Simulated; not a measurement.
**AlGaNH (triplet): correlated methods under varied settings at a displaced geometry (v2)**

What do other methods and options give for AlGaNH (triplet) at this geometry, and how long do they take?

Computed with an electronic-structure code, Gaussian basis. Level: the settings change from run to run.

28 further runs of the same task are left out: 12 that didn't finish, 16 set aside as unsound or not needed.

## Step 1: The geometry

The geometry is a PBE0/def2-TZVP stationary point (not a proven minimum) with its atoms shifted at random (size 0.100 Å). No spin-orbit coupling is included. The filled d shell of Ga may be among the frozen orbitals whatever the setting's name suggests; the logs give the count.

4 atoms, charge 0, spin multiplicity 3.

Atoms are counted from 1 here; the program's logs count them from 0.

Bond lengths: Ga1–Al2 2.587 Å, Al2–N3 1.734 Å, N3–H4 0.969 Å. Angles: Ga1–Al2–N3 162.1°, Al2–N3–H4 126.9°.

## Step 2: NEVPT4(SD)(4,5)/STO-3G

Contents of in.yaml:

```yaml
crystal:
  periodic: [false, false, false]
  atoms:
    - {symbol: Ga, position_ang: [0.064571, -0.080126, 2.960735]}
    - {symbol: Al, position_ang: [-0.100299, 0.082411, 0.383885]}
    - {symbol: N, position_ang: [-0.023682, -0.311725, -1.302523]}
    - {symbol: H, position_ang: [0.059410, 0.309440, -2.042097]}
basis:
  gaussian: {orbitals: STO-3G}
magnetization: {spin_polarized: false, initial_magnetization: 2}
hamiltonian: {pseudopotentials: {relativity: scalar}}
correlation: {method: fic_nevpt4_sd, electrons: valence, active_space: {window: {electrons: 4, orbitals: 5}, states: [{multiplicity: 3, weights: [1, 1, 1]}, {multiplicity: 5, weights: [1]}], root: 2}}
scf: {lower_state_search: light}
```

The run is started by

```console
$ dft run in.yaml --threads 1 --pin off --events-out ev --progress --plain --max-ram 2393MiB
```

Output, cut to the lines that bear on the results:

```text
Functional definition: HF
  name "HF"
  cite "Fock, Z. Phys. 61, 126 (1930) doi:10.1007/BF01340294"
  parent pbe
[...]
466 factors; integrals over basis functions are off by at most 5.0e-8 eV
[...]
mean field -60117.78157984 eV, -2209.2877237632 hartree, gradient 1.9e-6 eV, S^2 2.000000; 23 other end points of the search recorded, 0 dependent functions left out
reference -60117.78157984 eV, -2209.2877237632 hartree; 27, 25 occupied and 6, 8 virtual orbitals, 466 factors
state -60119.45704549 eV, -2209.3492959900 hartree
state -60119.11820187 eV, -2209.3368437169 hartree
state -60118.13389010 eV, -2209.3006709265 hartree
state -60119.45704549 eV, -2209.3492959900 hartree; corrected -60121.71400154 eV, -2209.4322375951 hartree
state -60119.11820187 eV, -2209.3368437169 hartree; corrected -60121.32171336 eV, -2209.4178212706 hartree
state -60118.13389010 eV, -2209.3006709265 hartree; corrected -60120.38136334 eV, -2209.3832640445 hartree
state -60119.42962204 eV, -2209.3482881969 hartree
state -60119.42962204 eV, -2209.3482881969 hartree; corrected -60121.62224849 eV, -2209.4288657329 hartree
Total energy: -60120.38136334 eV, -2209.3832640445 hartree
Relativity: scalar
```

It took 9.5 s on 1 thread of Arm Neoverse V1, shared host.

From the report: 100 determinants; active occupations (of the averaged states) 1.07, 1.00, 0.97, 0.96, 0.00.

## Step 3: CCSD/cc-pVDZ

Contents of in.yaml:

```yaml
crystal:
  periodic: [false, false, false]
  atoms:
    - {symbol: Ga, position_ang: [0.064571, -0.080126, 2.960735]}
    - {symbol: Al, position_ang: [-0.100299, 0.082411, 0.383885]}
    - {symbol: N, position_ang: [-0.023682, -0.311725, -1.302523]}
    - {symbol: H, position_ang: [0.059410, 0.309440, -2.042097]}
basis:
  gaussian: {orbitals: cc-pVDZ, point_charges: [{charge: 0.50, position_ang: [3.261, -0.749, -0.956]}]}
magnetization: {spin_polarized: true, initial_magnetization: 2}
hamiltonian: {xc: {name: B3LYP}}
correlation: {method: ccsd, electrons: valence}
```

Launched as before.

Output, cut to the lines that bear on the results:

```text
Functional definition: B3LYP
  name "B3LYP"
  cite "Stephens, Devlin, Chabalowski & Frisch, J. Phys. Chem. 98, 11623 (1994) doi:10.1021/j100096a001"
  cite "Becke, Phys. Rev. A 38, 3098 (1988) doi:10.1103/PhysRevA.38.3098"
  cite "Lee, Yang & Parr, Phys. Rev. B 37, 785 (1988) doi:10.1103/PhysRevB.37.785"
  cite "Vosko, Wilk & Nusair, Can. J. Phys. 58, 1200 (1980) doi:10.1139/p80-159"
[...]
686 factors; integrals over basis functions are off by at most 8.2e-4 eV
[...]
mean field -60479.72855148 eV, -2222.5890296345 hartree, gradient 2.5e-6 eV, S^2 2.026189; 7 other end points of the search recorded, 0 dependent functions left out
15 core orbitals not correlated: weight in the atoms' cores, before any rotation towards them, 1.000 or more for the frozen orbitals, at most 0.000 for the correlated occupied ones
reference -60410.72574616 eV, -2220.0532233106 hartree; 12, 10 occupied and 37, 39 virtual orbitals, 686 factors
second order -8.28771587 eV of doubles, -0.53978382 eV of singles
cycle   1  -8.24616341 eV  change    5.7e-1 eV  update   1.6e-1
[...]
cycle  30  -8.87211974 eV  change   -2.4e-7 eV  update   2.1e-5
WARN: the results are in doubt because among natural orbitals full CI differs from the method by -0.142 eV
Total energy: -60419.59786590 eV, -2220.3792676974 hartree
In doubt: among natural orbitals full CI differs from the method by -0.142 eV
```

It took 23 s on 1 thread of Arm Neoverse V1, shared host.

From the report: ⟨S²⟩ of the determinant 2.026 (pure triplet: 2.00); correlation -8.8721 eV; T1 0.032; largest double amplitude 0.06. The orbitals are Kohn-Sham ones, so correlation energy and T1 don't compare with those on Hartree-Fock orbitals. The program marks this result as in doubt; its last lines say why.

## Step 4: CISD/def2-SVP

Contents of in.yaml:

```yaml
crystal:
  periodic: [false, false, false]
  atoms:
    - {symbol: Ga, position_ang: [0.064571, -0.080126, 2.960735]}
    - {symbol: Al, position_ang: [-0.100299, 0.082411, 0.383885]}
    - {symbol: N, position_ang: [-0.023682, -0.311725, -1.302523]}
    - {symbol: H, position_ang: [0.059410, 0.309440, -2.042097]}
basis:
  gaussian: {orbitals: def2-SVP}
magnetization: {spin_polarized: false, initial_magnetization: 2}
correlation: {active_space: {ras: {orbitals: [10, 2, 42], electrons: 22, max_holes: 2, max_particles: 2}, fixed_orbitals: true}}
```

Same command.

Output, cut to the lines that bear on the results:

```text
Functional definition: HF
  name "HF"
  cite "Fock, Z. Phys. 61, 126 (1930) doi:10.1007/BF01340294"
  parent pbe
[...]
672 factors; integrals over basis functions are off by at most 5.6e-4 eV
[...]
mean field -60402.28535765 eV, -2219.7430447543 hartree, gradient 2.9e-6 eV, S^2 2.000000; 17 other end points of the search recorded, 0 dependent functions left out
reference -60402.28535765 eV, -2219.7430447543 hartree; 27, 25 occupied and 42, 44 virtual orbitals, 672 factors
state -60411.71214477 eV, -2220.0894727909 hartree
Total energy: -60411.71214477 eV, -2220.0894727909 hartree
```

It took 1.8 min on 1 thread of Arm Neoverse V1, shared host; peak memory 0.42 GiB.

From the report: 1,482,156 determinants.

## Step 5: MP2 on ROHF/cc-pVDZ

Changes to in.yaml since step 4:

```diff
@@ -8,4 +8,5 @@
 basis:
-  gaussian: {orbitals: def2-SVP}
+  gaussian: {orbitals: cc-pVDZ}
 magnetization: {spin_polarized: false, initial_magnetization: 2}
-correlation: {active_space: {ras: {orbitals: [10, 2, 42], electrons: 22, max_holes: 2, max_particles: 2}, fixed_orbitals: true}}
+correlation: {method: mp2, electrons: outside_noble_gas}
+accuracy: high
```

Launched as before.

Output, cut to the lines that bear on the results:

```text
Functional definition: HF
  name "HF"
  cite "Fock, Z. Phys. 61, 126 (1930) doi:10.1007/BF01340294"
  parent pbe
[...]
1289 factors; integrals over basis functions are off by at most 4.6e-9 eV
[...]
mean field -60411.65278721 eV, -2220.0872914410 hartree, gradient 2.7e-8 eV, S^2 2.000000; 17 other end points of the search recorded, 0 dependent functions left out
[...]
20 core orbitals not correlated: weight in the atoms' cores, before any rotation towards them, 1.000 or more for the frozen orbitals, at most 0.000 for the correlated occupied ones
reference -60411.65278721 eV, -2220.0872914410 hartree; 7, 5 occupied and 37, 39 virtual orbitals, 1289 factors
second order -6.01247380 eV of doubles, -0.09580349 eV of singles
Total energy: -60417.76106451 eV, -2220.3117664914 hartree
```

Wall time 30 s (1 thread of Arm Neoverse V1, shared host).

## Step 6: MP2 on ROHF/def2-SVP

Changes to in.yaml since step 5:

```diff
@@ -8,3 +8,3 @@
 basis:
-  gaussian: {orbitals: cc-pVDZ}
+  gaussian: {orbitals: def2-SVP}
 magnetization: {spin_polarized: false, initial_magnetization: 2}
```

The command is unchanged.

Output, cut to the lines that bear on the results:

```text
Functional definition: HF
  name "HF"
  cite "Fock, Z. Phys. 61, 126 (1930) doi:10.1007/BF01340294"
  parent pbe
[...]
1244 factors; integrals over basis functions are off by at most 4.7e-9 eV
[...]
mean field -60402.28541663 eV, -2219.7430469216 hartree, gradient 8.8e-8 eV, S^2 2.000000; 17 other end points of the search recorded, 0 dependent functions left out
[...]
20 core orbitals not correlated: weight in the atoms' cores, before any rotation towards them, 1.000 or more for the frozen orbitals, at most 0.000 for the correlated occupied ones
reference -60402.28541663 eV, -2219.7430469216 hartree; 7, 5 occupied and 42, 44 virtual orbitals, 1244 factors
second order -5.98117079 eV of doubles, -0.09175501 eV of singles
Total energy: -60408.35834243 eV, -2219.9662228285 hartree
```

Run time: 39 s. Hardware: 1 thread of Arm Neoverse V1, shared host; peak memory 0.28 GiB.

## Step 7: CASSCF(4,4)/STO-3G

Changes to in.yaml since step 6:

```diff
@@ -8,5 +8,5 @@
 basis:
-  gaussian: {orbitals: def2-SVP}
+  gaussian: {orbitals: STO-3G}
 magnetization: {spin_polarized: false, initial_magnetization: 2}
-correlation: {method: mp2, electrons: outside_noble_gas}
-accuracy: high
+correlation: {active_space: {window: {electrons: 4, orbitals: 4}, states: [{multiplicity: 3, weights: [1, 1]}, {multiplicity: 5, weights: [1]}], root: 1}}
+output: {forces: true}
```

Launched as before.

Output, cut to the lines that bear on the results:

```text
Functional definition: HF
  name "HF"
  cite "Fock, Z. Phys. 61, 126 (1930) doi:10.1007/BF01340294"
  parent pbe
[...]
466 factors; integrals over basis functions are off by at most 3.6e-8 eV
[...]
mean field -59707.82968283 eV, -2194.2222694235 hartree, gradient 2.1e-6 eV, S^2 2.000000; 23 other end points of the search recorded, 0 dependent functions left out
reference -59707.82968283 eV, -2194.2222694235 hartree; 27, 25 occupied and 6, 8 virtual orbitals, 466 factors
state -59709.50065577 eV, -2194.2836765465 hartree
state -59709.15478388 eV, -2194.2709659890 hartree
state -59709.47470297 eV, -2194.2827227985 hartree
[...]
Total energy: -59709.15478388 eV, -2194.2709659890 hartree
Atom 0 at     0.064571    -0.080126     2.960735 Å, force    -0.105774     0.130306    -1.188719 eV/Å
Atom 1 at    -0.100299     0.082411     0.383885 Å, force     0.084775     0.198103     2.658921 eV/Å
Atom 2 at    -0.023682    -0.311725    -1.302523 Å, force    -0.360404    -3.331197     1.916729 eV/Å
Atom 3 at     0.059410     0.309440    -2.042097 Å, force     0.381403     3.002788    -3.386932 eV/Å
Dipole moment:    -0.110116     0.420352    -1.322782 e Å
```

Wall time 12 s (1 thread of Arm Neoverse V1, shared host).

From the report: 36 determinants; active occupations (of the averaged states) 1.04, 1.00, 1.00, 0.96.

## Step 8: HF/cc-pVDZ

Contents of in.yaml:

```yaml
crystal:
  periodic: [false, false, false]
  atoms:
    - {symbol: Ga, position_ang: [0.064571, -0.080126, 2.960735]}
    - {symbol: Al, position_ang: [-0.100299, 0.082411, 0.383885]}
    - {symbol: N, position_ang: [-0.023682, -0.311725, -1.302523]}
    - {symbol: H, position_ang: [0.059410, 0.309440, -2.042097]}
basis:
  gaussian: {orbitals: cc-pVDZ}
magnetization: {spin_polarized: false, initial_magnetization: 2}
hamiltonian: {xc: hf}
output: {orbitals: {seedname: orbitals}}
```

Same command.

Output, cut to the lines that bear on the results:

```text
Functional definition: HF
  name "HF"
  cite "Fock, Z. Phys. 61, 126 (1930) doi:10.1007/BF01340294"
  parent pbe
[...]
686 factors; integrals over basis functions are off by at most 8.2e-4 eV
[...]
mean field -60411.65269517 eV, -2220.0872880586 hartree, gradient 1.6e-6 eV, S^2 2.000000; 8 other end points of the search recorded, 0 dependent functions left out
reference -60411.65269517 eV, -2220.0872880586 hartree; 27, 25 occupied and 37, 39 virtual orbitals, 686 factors
Total energy: -60411.65269517 eV, -2220.0872880586 hartree
```

Run time: 11 s. Hardware: 1 thread of Arm Neoverse V1, shared host.

## Step 9: CCSD(T) on UHF/cc-pVDZ

Changes to in.yaml since step 8:

```diff
@@ -9,4 +9,5 @@
   gaussian: {orbitals: cc-pVDZ}
-magnetization: {spin_polarized: false, initial_magnetization: 2}
-hamiltonian: {xc: hf}
-output: {orbitals: {seedname: orbitals}}
+magnetization: {spin_polarized: true, initial_magnetization: 2}
+hamiltonian: {pseudopotentials: {relativity: none}}
+correlation: {method: ccsd_t, electrons: outside_noble_gas, diis_vectors: 4}
+scf: {lower_state_search: full}
```

Same command.

Output, cut to the lines that bear on the results:

```text
Functional definition: HF
  name "HF"
  cite "Fock, Z. Phys. 61, 126 (1930) doi:10.1007/BF01340294"
  parent pbe
[...]
686 factors; integrals over basis functions are off by at most 8.2e-4 eV
[...]
mean field -60411.84629987 eV, -2220.0944029002 hartree, gradient 2.5e-6 eV, S^2 2.174508; 21 other end points of the search recorded, 0 dependent functions left out
determinant -60411.84629987 eV, -2220.0944029002 hartree, with singles and doubles -60418.78446414 eV, -2220.3493757341 hartree
determinant -60411.84373332 eV, -2220.0943085812 hartree, with singles and doubles -60418.77969661 eV, -2220.3492005308 hartree
determinant -60411.83483913 eV, -2220.0939817258 hartree, with singles and doubles -60418.75198094 eV, -2220.3481819984 hartree
determinant -60411.44341470 eV, -2220.0795971432 hartree, with singles and doubles -60418.66792976 eV, -2220.3450931748 hartree
[...]
determinant -60411.84373332 eV, -2220.0943085812 hartree, with singles and doubles -60418.83711146 eV, -2220.3513104876 hartree
determinant -60411.83483913 eV, -2220.0939817258 hartree, with singles and doubles -60418.76626105 eV, -2220.3487067830 hartree
determinant -60411.44341470 eV, -2220.0795971432 hartree, with singles and doubles -60418.88391637 eV, -2220.3530305363 hartree
20 core orbitals not correlated: weight in the atoms' cores, before any rotation towards them, 1.000 or more for the frozen orbitals, at most 0.000 for the correlated occupied ones
reference -60411.44341470 eV, -2220.0795971431 hartree; 7, 5 occupied and 37, 39 virtual orbitals, 686 factors
second order -5.89494377 eV of doubles, -0.00000000 eV of singles
cycle   1  -7.44049752 eV  change    4.2e-6 eV  update   5.5e-6
[...]
cycle   4  -7.44047651 eV  change    5.0e-6 eV  update   2.4e-6
perturbative correction -0.43100738 eV, -0.0158392289 hartree
Total energy: -60419.31489858 eV, -2220.3688688404 hartree
```

It took 1.8 min on 1 thread of Arm Neoverse V1, shared host.

From the report: ⟨S²⟩ of the determinant 2.805 (pure triplet: 2.00); correlation -7.8715 eV; T1 0.130; largest double amplitude 0.10. The determinant is far from a pure spin state, so its energy mixes those of several spin states (harmless only where they are near-degenerate, as at dissociation).

## Step 10: All runs side by side

 † marks a result that the program doubts.

```csv
level,correlated,functions,energy (eV),time
"NEVPT4(SD)(4,5)/STO-3G (excited root 2 of an average, relativity set)",valence,33,-60120.3814,9.5 s
"CCSD/cc-pVDZ (beside a point charge, on B3LYP orbitals) †",valence,64,-60419.5979,23 s
CISD/def2-SVP,valence,69,-60411.7121,1.8 min
MP2 on ROHF/cc-pVDZ,outside noble gas,64,-60417.7611,30 s
MP2 on ROHF/def2-SVP,outside noble gas,69,-60408.3583,39 s
"CASSCF(4,4)/STO-3G (excited root 1 of an average)",,33,-59709.1548,12 s
HF/cc-pVDZ,,64,-60411.6527,11 s
CCSD(T) on UHF/cc-pVDZ,outside noble gas,64,-60419.3149,1.8 min
```

## Step 11: What came out

| quantity | value |
| --- | --- |
| runs | 8 |
| quickest | NEVPT4(SD)(4,5)/STO-3G (excited root 2 of an average, relativity set), 9.5 s |
| slowest | CCSD(T) on UHF/cc-pVDZ, 1.8 min |

What this shows: Total energies in different bases, with other cores or another treatment of relativity can't be set against each other. CCSD(T) on UHF/cc-pVDZ took 11 times as long as NEVPT4(SD)(4,5)/STO-3G (excited root 2 of an average, relativity set); the jobs differ in more than the method.
